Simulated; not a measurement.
**Ti2Sn (P6_3/mmc): convergence test of the plane-wave cutoff in Python**

How high a cutoff does Ti2Sn (P6_3/mmc) need? A script is to give a convergence test of the plane-wave cutoff; the system is Ti2Sn (P6_3/mmc).

All numbers are computed with an electronic-structure code, driven from Python. Level of theory: DFT PBEsol+D4, plane waves, PAW.

### 1 The system

The structure is hexagonal, space group P6_3/mmc (No. 194). Conventional cell: a = 4.653 Å, b = 4.653 Å, c = 5.700 Å, α = 90.00°, β = 90.00°, γ = 120.00°. Ti (site symmetry -6m2) has 5 Sn at 2.69 to 2.85 Å and 6 Ti at 3.04 Å in its first shell of neighbours. Ti (site symmetry -3m) has 8 Ti at 2.85 to 3.04 Å and 6 Sn at 3.04 Å in its first shell of neighbours. Sn (site symmetry -6m2) is surrounded by 11 Ti at 2.69 to 3.04 Å.

No structure file is read: the coordinates are typed or built in the script.

### 2 The code

Input file ecut_ti2sn.py:

```python
"""Convergence of Ti2Sn with the plane-wave cutoff."""

import warnings

import dft as az
import matplotlib.pyplot as plt

DISPERSION = "d4"
KGRID = (6, 6, 4)
SIGMA = 0.01
SCF_TOL = 1e-09
MAX_ITERATIONS = 200


def main() -> None:
    warnings.simplefilter("ignore", az.DeckWarning)

    ti2sn = (
        az.Lattice.from_parameters(4.653, 4.653, 5.7, alpha=90, beta=90, gamma=120)
        .space_group(194)
        .atom("Ti", (1 / 3, 2 / 3, 0.75))
        .atom("Ti", (0.0, 0.0, 0.0))
        .atom("Sn", (1 / 3, 2 / 3, 0.25))
    )

    job = (
        ti2sn.calculation()
        .functional(az.Functional.PBESOL, dispersion=DISPERSION)
        .kpoints(*KGRID, center="monkhorst-pack")
        .occupations(az.OccupationsMethod.METHFESSEL_PAXTON, width=SIGMA)
        .eigensolver("auto", mixed_precision=False)
        .scf(tolerance=SCF_TOL, max_iterations=MAX_ITERATIONS)
    )

    rows = []
    for value in [250, 300, 350, 400, 450]:
        summary = job.basis(value).run().report
        rows.append((value, summary["free_energy_ev"] / len(summary["lattice"]["sites"]), summary["n_iterations"], summary["n_pw"]))

    print(" cutoff (eV)   F/atom (eV)    iterations   plane waves")
    for row in rows:
        print(f"{str(row[0]):>12s}  {row[1]:12.5f}  {row[2]:12d}  {row[3]:12d}")

    # the last row is the reference
    for row in rows[:-1]:
        shift = 1000 * (row[1] - rows[-1][1])
        print(f"{row[0]}: {shift:+.2f} meV/atom" + ("  (within 5 meV)" if abs(shift) < 5 else ""))
    plt.figure(figsize=(4.5, 3))
    plt.plot([str(row[0]) for row in rows], [1000 * (row[1] - rows[-1][1]) for row in rows], "o-")
    plt.xlabel("cutoff (eV)")
    plt.ylabel("F - F(last) (meV/atom)")
    plt.tight_layout()
    plt.savefig("ecut.png", dpi=100)


if __name__ == "__main__":
    main()
```

### 3 The input behind the calls

The engine receives this input (first run):

```yaml
crystal:
  lattice:
    a: 4.653
    b: 4.653
    c: 5.7
    alpha: 90.0
    beta: 90.0
    gamma: 120.0
  space_group: 194
  atoms:
    - { symbol: Ti, position: [0.3333333333333333, 0.6666666666666666, 0.75] }
    - { symbol: Ti, position: [0.0, 0.0, 0.0] }
    - { symbol: Sn, position: [0.3333333333333333, 0.6666666666666666, 0.25] }
basis:
  ecutwfc: 250.0
kpoints:
  mp_grid:
    grid: [6, 6, 4]
    shift: [0.5, 0.5, 0.5]
hamiltonian:
  xc: pbesol
  dispersion: d4
scf:
  max_iter: 200
  convergence:
    dr2_threshold: 1.0e-09
  occupations:
    method: methfessel_paxton
    width: 0.01
  eigensolver:
    kind: auto
    mixed_precision: false
```

### 4 Running it

Run with:

```
$ python ecut_ti2sn.py
```

Standard output:

```text
 cutoff (eV)   F/atom (eV)    iterations   plane waves
         250   -3632.23223             9           921
         300   -3633.00173             8          1265
         350   -3633.10028             8          1595
         400   -3633.10720             8          1897
         450   -3633.10792             8          2287
250: +875.69 meV/atom
300: +106.19 meV/atom
350: +7.64 meV/atom
400: +0.72 meV/atom  (within 5 meV)
```

It took 23 s on 1 thread of Arm Neoverse V2, shared host; peak memory 0.47 GiB.

### 5 What changed from run to run

The engine's inputs for some of the other runs:

Run 2, against run 1:

```diff
@@ -15 +15 @@
-  ecutwfc: 250.0
+  ecutwfc: 300.0
```

Run 3, against run 1:

```diff
@@ -15 +15 @@
-  ecutwfc: 250.0
+  ecutwfc: 350.0
```

Run 4, against run 1:

```diff
@@ -15 +15 @@
-  ecutwfc: 250.0
+  ecutwfc: 400.0
```

### 6 Run by run

One row for each of the 5 runs:

```tsv
run	cutoff (eV)	energy from run 5 (meV/atom)	SCF cycles	CPU time (s)
1	250	875.69	9	3.1
2	300	106.19	8	3.5
3	350	7.64	8	4.2
4	400	0.72	8	5.1
5	450	0.00	8	5.8
```

### 7 Summary of results

```
                              quantity           value
                         runs compared               5
       last run but one, from the last  +0.72 meV/atom
within 5 meV/atom of the last run from             400
```

In words: Runs 1, 2, 3, 4: each has a cutoff under the recommended one; the sweep itself shows how far that matters. From 400 eV on it stays within 5 meV an atom of the value at 450 eV; the first row (250 eV) is off by 875.7 meV and the last but one by 0.72 meV. The energy falls steadily, as expected when plane waves are added. The last run costs about 1.9 times the first. Notes:
- No spin polarisation was allowed.
- The mesh has less symmetry than the crystal, which the program warned of.
- Shifts are counted from the last row, which is itself no proven limit.
- The script silences the warnings on its input, which a real study should read.
